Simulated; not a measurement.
# BBrH₄OSi: a spread of methods and bases

How do the results and run time of BBrH₄OSi respond when the settings are drawn wide?

The runs use an electronic-structure code, Gaussian basis; the settings change from run to run.

### 1 The molecule

The geometry comes from an earlier relaxation with PBE0-D4 in a triple-zeta def2 set; it is a stationary point, not always the lowest conformer.

SMILES `BO[SiH2]Br`, 8 atoms, charge 0, spin multiplicity 1.

Atoms are counted from 1 here; the program's logs count them from 0.

Bond lengths: B1–O2 1.353 Å, B1–H5 1.203 Å, B1–H6 1.197 Å, O2–Si3 1.647 Å, Si3–Br4 2.209 Å, Si3–H7 1.479 Å, Si3–H8 1.475 Å. Angles: O2–B1–H5 119.8°, O2–B1–H6 117.9°, H5–B1–H6 122.3°, B1–O2–Si3 130.6°, O2–Si3–Br4 109.3°, O2–Si3–H7 110.4°, O2–Si3–H8 107.6°, Br4–Si3–H7 108.1°, Br4–Si3–H8 108.3°, H7–Si3–H8 113.1°.

### 2 r2SCAN50/6-31G*

Options: multiplicity 3, high accuracy.

The input, in.yaml:

```yaml
crystal:
  periodic: [false, false, false]
  atoms:
    - {symbol: B, position_ang: [-0.499027, 1.477386, -0.260772]}
    - {symbol: O, position_ang: [-0.741930, 0.184476, 0.055375]}
    - {symbol: Si, position_ang: [0.294737, -1.062786, 0.340831]}
    - {symbol: Br, position_ang: [0.537237, -2.247235, -1.507378]}
    - {symbol: H, position_ang: [0.634526, 1.871250, -0.340841]}
    - {symbol: H, position_ang: [-1.439288, 2.194494, -0.444029]}
    - {symbol: H, position_ang: [1.624303, -0.548084, 0.734290]}
    - {symbol: H, position_ang: [-0.318360, -1.926601, 1.366725]}
basis:
  gaussian: {orbitals: "6-31G*"}
magnetization: {spin_polarized: true, initial_magnetization: 2}
hamiltonian: {xc: {name: r2SCAN50}}
accuracy: high
output: {forces: true}
```

The run is started by

```bash
> dft run in.yaml --threads 4 --pin off --events-out ev --progress --plain --max-ram 10444MiB
```

The program printed:

```text
Functional definition: r2SCAN50
  name "r2SCAN50"
  cite "Bursch, Neugebauer, Ehlert & Grimme, J. Chem. Phys. 156, 134105 (2022) doi:10.1063/5.0086040"
  cite "Furness, Kaplan, Ning, Perdew & Sun, J. Phys. Chem. Lett. 11, 8208 (2020) doi:10.1021/acs.jpclett.0c02405"
  cite "Furness, Kaplan, Ning, Perdew & Sun, J. Phys. Chem. Lett. 11, 9248 (2020) doi:10.1021/acs.jpclett.0c03077"
  parent r2scan
  parameter a = 0.5
  parameter k0 = 0.174
  parameter k1 = 0.065
  parameter a1 = 4.9479
  exchange = (1 - a)*r2scan_x(k0 = k0, k1 = k1, a1 = a1) + a*exact_x
  correlation = r2scan_c
1850 factors; integrals over basis functions are off by at most 7.9e-9 eV
mean field evaluation 1: about -80689.2805 eV, gradient 3.3e1 eV
mean field evaluation 2: about -80668.4765 eV, gradient 7.2e1 eV
mean field evaluation 4: about -80697.1520 eV, gradient 4.8e0 eV
mean field evaluation 8: about -80697.4080 eV, gradient 6.9e-1 eV
mean field evaluation 16: about -80697.4165 eV, gradient 2.9e-3 eV
mean field evaluation 32: about -80697.4165 eV, gradient 7.4e-7 eV
mean field -80697.41653580 eV, -2965.5753590173 hartree, gradient 7.3e-8 eV, S^2 2.010561; 0 other end points of the search recorded, 0 dependent functions left out
the calculation of the forces begins
reference -80697.41653690 eV, -2965.5753590577 hartree; 34, 32 occupied and 58, 60 virtual orbitals, 1850 factors
Total energy: -80697.41653690 eV, -2965.5753590577 hartree
Atom 0 at    -0.499027     1.477386    -0.260772 Å, force    -0.819403    -1.102670     0.152415 eV/Å
Atom 1 at    -0.741930     0.184476     0.055375 Å, force     0.930685    -0.658919     0.419787 eV/Å
Atom 2 at     0.294737    -1.062786     0.340831 Å, force    -0.376169    -0.416963     0.059709 eV/Å
Atom 3 at     0.537237    -2.247235    -1.507378 Å, force     0.057033     0.056356     0.110339 eV/Å
Atom 4 at     0.634526     1.871250    -0.340841 Å, force     0.496698     0.884494    -0.216225 eV/Å
Atom 5 at    -1.439288     2.194494    -0.444029 Å, force    -0.143862     1.158909    -0.285864 eV/Å
Atom 6 at     1.624303    -0.548084     0.734290 Å, force    -0.271101    -0.032212    -0.062361 eV/Å
Atom 7 at    -0.318360    -1.926601     1.366725 Å, force     0.126118     0.111004    -0.177801 eV/Å
Dipole moment:     0.136190     0.099226     0.301361 e Å
```

Wall time 15 s (4 threads of Arm Neoverse V2, shared host); peak memory 0.66 GiB.

Largest force 1.382 eV/Å, dipole 1.66 D, ⟨S²⟩ 2.011.

### 3 wPBEh/cc-pVTZ

This run has charge -1, multiplicity 2, the search for lower states set to light.

in.yaml: that of step 2 with these lines changed.

```diff
@@ -12,6 +12,7 @@
 basis:
-  gaussian: {orbitals: "6-31G*"}
-magnetization: {spin_polarized: true, initial_magnetization: 2}
-hamiltonian: {xc: {name: r2SCAN50}}
-accuracy: high
+  gaussian: {orbitals: cc-pVTZ}
+total_charge: -1
+magnetization: {spin_polarized: true, initial_magnetization: 1}
+hamiltonian: {xc: {name: wPBEh}}
+scf: {lower_state_search: light}
 output: {forces: true}
```

Launched as before.

The program printed:

```text
Functional definition: wPBEh
  name "wPBEh"
  cite "Heyd, Scuseria & Ernzerhof, J. Chem. Phys. 118, 8207 (2003) doi:10.1063/1.1564060"
  cite "Krukau, Vydrov, Izmaylov & Scuseria, J. Chem. Phys. 125, 224106 (2006) doi:10.1063/1.2404663"
  cite "Heyd & Scuseria, J. Chem. Phys. 120, 7274 (2004) doi:10.1063/1.1668634"
  cite "Ernzerhof & Perdew, J. Chem. Phys. 109, 3313 (1998) doi:10.1063/1.476928"
  cite "Perdew, Burke & Ernzerhof, Phys. Rev. Lett. 77, 3865 (1996) doi:10.1103/PhysRevLett.77.3865"
  parent pbe
  parameter a = 0.25
  parameter omega = 0.11/bohr
  exchange = wpbe_x - a*pbe_x_sr(omega) + a*exact_x_sr(omega)
  correlation = pbe_c
1316 factors; their error is unknown
96 factors; integrals over basis functions are off by at most 5.9e-7 eV
mean field evaluation 1: about -80699.0642 eV, gradient 2.5e1 eV
mean field evaluation 2: about -80689.7372 eV, gradient 4.8e1 eV
mean field evaluation 4: about -80702.4528 eV, gradient 3.6e0 eV
mean field evaluation 8: about -80702.5059 eV, gradient 1.7e-1 eV
mean field evaluation 16: about -80702.7581 eV, gradient 1.6e-3 eV
mean field evaluation 32: about -80702.5547 eV, gradient 2.3e0 eV
mean field -80702.75805638 eV, -2965.7716562778 hartree, gradient 5.0e-5 eV, S^2 0.754502; 4 other end points of the search recorded, 0 dependent functions left out
the calculation of the forces begins
reference -80702.75809713 eV, -2965.7716577753 hartree; 34, 33 occupied and 159, 160 virtual orbitals, 1316 factors
Total energy: -80702.75809713 eV, -2965.7716577753 hartree
Atom 0 at    -0.499027     1.477386    -0.260772 Å, force     0.333887     2.539116    -0.862127 eV/Å
Atom 1 at    -0.741930     0.184476     0.055375 Å, force     0.391793    -3.550226     1.430398 eV/Å
Atom 2 at     0.294737    -1.062786     0.340831 Å, force    -1.470746     2.084873     0.720817 eV/Å
Atom 3 at     0.537237    -2.247235    -1.507378 Å, force     0.422055    -1.052768    -1.414079 eV/Å
Atom 4 at     0.634526     1.871250    -0.340841 Å, force     0.316615     0.146132    -0.020874 eV/Å
Atom 5 at    -1.439288     2.194494    -0.444029 Å, force    -0.261201     0.226029    -0.084890 eV/Å
Atom 6 at     1.624303    -0.548084     0.734290 Å, force     0.235037    -0.154688     0.084991 eV/Å
Atom 7 at    -0.318360    -1.926601     1.366725 Å, force     0.032561    -0.238467     0.145765 eV/Å
Dipole moment:     0.518792    -1.756295    -0.150413 e Å
```

Run time: 9.5 s. Hardware: 4 threads of Arm Neoverse V2, shared host; peak memory 0.82 GiB.

Largest force 3.848 eV/Å, ⟨S²⟩ 0.755.

### 4 RPBE/STO-3G

This run has atoms shaken by 0.03 Å, a grid of angular degree 47, D3(BJ) dispersion, relativity set to none.

The input, in.yaml:

```yaml
crystal:
  periodic: [false, false, false]
  atoms:
    - {symbol: B, position_ang: [-0.532729, 1.511855, -0.249940]}
    - {symbol: O, position_ang: [-0.785870, 0.192421, 0.089999]}
    - {symbol: Si, position_ang: [0.311980, -1.123112, 0.378981]}
    - {symbol: Br, position_ang: [0.532354, -2.267537, -1.525025]}
    - {symbol: H, position_ang: [0.644873, 1.893897, -0.353531]}
    - {symbol: H, position_ang: [-1.411548, 2.149900, -0.400630]}
    - {symbol: H, position_ang: [1.619751, -0.549770, 0.775684]}
    - {symbol: H, position_ang: [-0.317090, -1.919832, 1.371766]}
basis:
  gaussian: {orbitals: STO-3G, final_grid: {core_spheres: 20, valence_spheres: 16, degree: 47}}
hamiltonian: {xc: {name: RPBE}, dispersion: d3bj, pseudopotentials: {relativity: none}}
output: {forces: true}
```

The command is unchanged.

The program printed:

```text
Functional definition: RPBE
  name "RPBE"
  cite "Hammer, Hansen & Nørskov, Phys. Rev. B 59, 7413 (1999) doi:10.1103/PhysRevB.59.7413"
  cite "Perdew, Burke & Ernzerhof, Phys. Rev. Lett. 77, 3865 (1996) doi:10.1103/PhysRevLett.77.3865"
  parameter kappa = 0.804
  parameter beta = 0.06672455060314922
  exchange = rpbe_x(kappa = kappa, mu = beta*pi^2/3)
  correlation = pbe_c(beta = beta)
466 factors; integrals over basis functions are off by at most 4.8e-5 eV
mean field evaluation 1: about -79813.7413 eV, gradient 2.5e1 eV
mean field evaluation 2: about -79812.7759 eV, gradient 3.0e1 eV
mean field evaluation 4: about -79816.0120 eV, gradient 2.3e0 eV
mean field evaluation 8: about -79815.9659 eV, gradient 4.6e-2 eV
mean field -79815.96590868 eV, -2933.1826459391 hartree, gradient 4.9e-5 eV, S^2 0.000000; 0 other end points of the search recorded, 0 dependent functions left out
the calculation of the forces begins
reference -79815.96593247 eV, -2933.1826468134 hartree; 33, 33 occupied and 8, 8 virtual orbitals, 466 factors
Total energy: -79817.03172542 eV, -2933.2218139820 hartree
Atom 0 at    -0.532729     1.511855    -0.249940 Å, force     4.183949    -3.637773     0.851848 eV/Å
Atom 1 at    -0.785870     0.192421     0.089999 Å, force    -0.569631     1.134190    -0.325047 eV/Å
Atom 2 at     0.311980    -1.123112     0.378981 Å, force     0.924631     1.501702    -1.298985 eV/Å
Atom 3 at     0.532354    -2.267537    -1.525025 Å, force    -0.050626     0.165117     0.363591 eV/Å
Atom 4 at     0.644873     1.893897    -0.353531 Å, force    -1.347930    -0.196489     0.054427 eV/Å
Atom 5 at    -1.411548     2.149900    -0.400630 Å, force    -2.501914     2.010307    -0.457646 eV/Å
Atom 6 at     1.619751    -0.549770     0.775684 Å, force    -0.256074    -0.368117     0.037523 eV/Å
Atom 7 at    -0.317090    -1.919832     1.371766 Å, force    -0.382406    -0.608936     0.774290 eV/Å
Dipole moment:     0.144483    -0.237905     0.369393 e Å
```

Run time: 0.7 s. Hardware: 4 threads of Arm Neoverse V2, shared host.

Largest force 5.609 eV/Å, dipole 2.22 D.

### 5 wPBEh/cc-pVTZ

Options: atoms shaken by 0.03 Å.

The input, in.yaml:

```yaml
crystal:
  periodic: [false, false, false]
  atoms:
    - {symbol: B, position_ang: [-0.509031, 1.411316, -0.285368]}
    - {symbol: O, position_ang: [-0.727562, 0.165324, 0.001693]}
    - {symbol: Si, position_ang: [0.288937, -1.091542, 0.253709]}
    - {symbol: Br, position_ang: [0.554234, -2.220536, -1.509757]}
    - {symbol: H, position_ang: [0.679259, 1.892216, -0.345365]}
    - {symbol: H, position_ang: [-1.434048, 2.195073, -0.470089]}
    - {symbol: H, position_ang: [1.648017, -0.505782, 0.781110]}
    - {symbol: H, position_ang: [-0.280225, -1.943495, 1.364366]}
basis:
  gaussian: {orbitals: cc-pVTZ}
hamiltonian: {xc: {name: wPBEh}}
output: {forces: true}
```

Launched as before.

The program printed:

```text
Functional definition: wPBEh
  name "wPBEh"
  cite "Heyd, Scuseria & Ernzerhof, J. Chem. Phys. 118, 8207 (2003) doi:10.1063/1.1564060"
  cite "Krukau, Vydrov, Izmaylov & Scuseria, J. Chem. Phys. 125, 224106 (2006) doi:10.1063/1.2404663"
  cite "Heyd & Scuseria, J. Chem. Phys. 120, 7274 (2004) doi:10.1063/1.1668634"
  cite "Ernzerhof & Perdew, J. Chem. Phys. 109, 3313 (1998) doi:10.1063/1.476928"
  cite "Perdew, Burke & Ernzerhof, Phys. Rev. Lett. 77, 3865 (1996) doi:10.1103/PhysRevLett.77.3865"
  parent pbe
  parameter a = 0.25
  parameter omega = 0.11/bohr
  exchange = wpbe_x - a*pbe_x_sr(omega) + a*exact_x_sr(omega)
  correlation = pbe_c
1316 factors; their error is unknown
96 factors; integrals over basis functions are off by at most 7.0e-7 eV
mean field evaluation 1: about -80698.9951 eV, gradient 4.9e1 eV
mean field evaluation 2: about -80689.9013 eV, gradient 8.5e1 eV
mean field evaluation 4: about -80702.9891 eV, gradient 2.5e0 eV
mean field evaluation 8: about -80703.2495 eV, gradient 8.1e-2 eV
mean field evaluation 16: about -80703.2495 eV, gradient 3.4e-5 eV
mean field -80703.24954824 eV, -2965.7897182706 hartree, gradient 3.4e-5 eV, S^2 0.000000; 0 other end points of the search recorded, 0 dependent functions left out
the calculation of the forces begins
reference -80703.24958971 eV, -2965.7897197945 hartree; 33, 33 occupied and 160, 160 virtual orbitals, 1316 factors
Total energy: -80703.24958971 eV, -2965.7897197945 hartree
Atom 0 at    -0.509031     1.411316    -0.285368 Å, force     1.276402     3.577591    -0.586704 eV/Å
Atom 1 at    -0.727562     0.165324     0.001693 Å, force    -0.926925    -1.772875     0.223821 eV/Å
Atom 2 at     0.288937    -1.091542     0.253709 Å, force     1.362490     0.635363     2.942430 eV/Å
Atom 3 at     0.554234    -2.220536    -1.509757 Å, force     0.207744    -0.959456    -1.526435 eV/Å
Atom 4 at     0.679259     1.892216    -0.345365 Å, force    -1.228116    -0.690968     0.046373 eV/Å
Atom 5 at    -1.434048     2.195073    -0.470089 Å, force     0.311039    -0.532281     0.074812 eV/Å
Atom 6 at     1.648017    -0.505782     0.781110 Å, force    -1.037475    -0.503630    -0.628530 eV/Å
Atom 7 at    -0.280225    -1.943495     1.364366 Å, force     0.034841     0.246257    -0.545768 eV/Å
Dipole moment:     0.055975    -0.157783     0.080651 e Å
```

Run time: 3.3 s. Hardware: 4 threads of Arm Neoverse V2, shared host; peak memory 0.57 GiB.

Largest force 3.844 eV/Å, dipole 0.89 D.

### 6 BLYP/aug-cc-pVDZ

This run has high accuracy.

The input, in.yaml:

```yaml
crystal:
  periodic: [false, false, false]
  atoms:
    - {symbol: B, position_ang: [-0.499027, 1.477386, -0.260772]}
    - {symbol: O, position_ang: [-0.741930, 0.184476, 0.055375]}
    - {symbol: Si, position_ang: [0.294737, -1.062786, 0.340831]}
    - {symbol: Br, position_ang: [0.537237, -2.247235, -1.507378]}
    - {symbol: H, position_ang: [0.634526, 1.871250, -0.340841]}
    - {symbol: H, position_ang: [-1.439288, 2.194494, -0.444029]}
    - {symbol: H, position_ang: [1.624303, -0.548084, 0.734290]}
    - {symbol: H, position_ang: [-0.318360, -1.926601, 1.366725]}
basis:
  gaussian: {orbitals: aug-cc-pVDZ}
hamiltonian: {xc: {name: BLYP}}
accuracy: high
output: {forces: true}
```

The command is unchanged.

The program printed:

```text
Functional definition: BLYP
  name "BLYP"
  cite "Becke, Phys. Rev. A 38, 3098 (1988) doi:10.1103/PhysRevA.38.3098"
  cite "Lee, Yang & Parr, Phys. Rev. B 37, 785 (1988) doi:10.1103/PhysRevB.37.785"
  parameter beta = 0.0042
  parameter a = 0.04918
  parameter b = 0.132
  parameter c = 0.2533
  parameter d = 0.349
  exchange = b88_x(beta = beta)
  correlation = lyp_c(a = a, b = b, c = c, d = d)
2859 factors; integrals over basis functions are off by at most 4.3e-9 eV
mean field evaluation 1: about -80706.9117 eV, gradient 6.1e1 eV
mean field evaluation 2: about -80662.2002 eV, gradient 1.5e2 eV
mean field evaluation 4: about -80714.1784 eV, gradient 7.5e0 eV
mean field evaluation 8: about -80714.3283 eV, gradient 3.9e-1 eV
mean field evaluation 16: about -80714.3287 eV, gradient 1.7e-5 eV
mean field -80714.32866993 eV, -2966.1968684830 hartree, gradient 2.3e-8 eV, S^2 0.000000; 0 other end points of the search recorded, 0 dependent functions left out
the calculation of the forces begins
reference -80714.32874019 eV, -2966.1968710648 hartree; 33, 33 occupied and 112, 112 virtual orbitals, 2859 factors
Total energy: -80714.32874019 eV, -2966.1968710648 hartree
Atom 0 at    -0.499027     1.477386    -0.260772 Å, force     0.106820     0.570903    -0.123747 eV/Å
Atom 1 at    -0.741930     0.184476     0.055375 Å, force    -1.401098     0.775722    -0.161436 eV/Å
Atom 2 at     0.294737    -1.062786     0.340831 Å, force     1.033554    -0.983951     0.822569 eV/Å
Atom 3 at     0.537237    -2.247235    -1.507378 Å, force     0.102681    -0.530477    -0.797377 eV/Å
Atom 4 at     0.634526     1.871250    -0.340841 Å, force     0.210081     0.094179    -0.019506 eV/Å
Atom 5 at    -1.439288     2.194494    -0.444029 Å, force    -0.192842     0.131612    -0.034239 eV/Å
Atom 6 at     1.624303    -0.548084     0.734290 Å, force     0.288402     0.109645     0.094461 eV/Å
Atom 7 at    -0.318360    -1.926601     1.366725 Å, force    -0.147598    -0.167633     0.219275 eV/Å
Dipole moment:     0.091489     0.003401     0.219766 e Å
```

Run time: 8 s. Hardware: 4 threads of Arm Neoverse V2, shared host; peak memory 0.54 GiB.

Largest force 1.647 eV/Å, dipole 1.14 D.

[end of part 1 of 2]
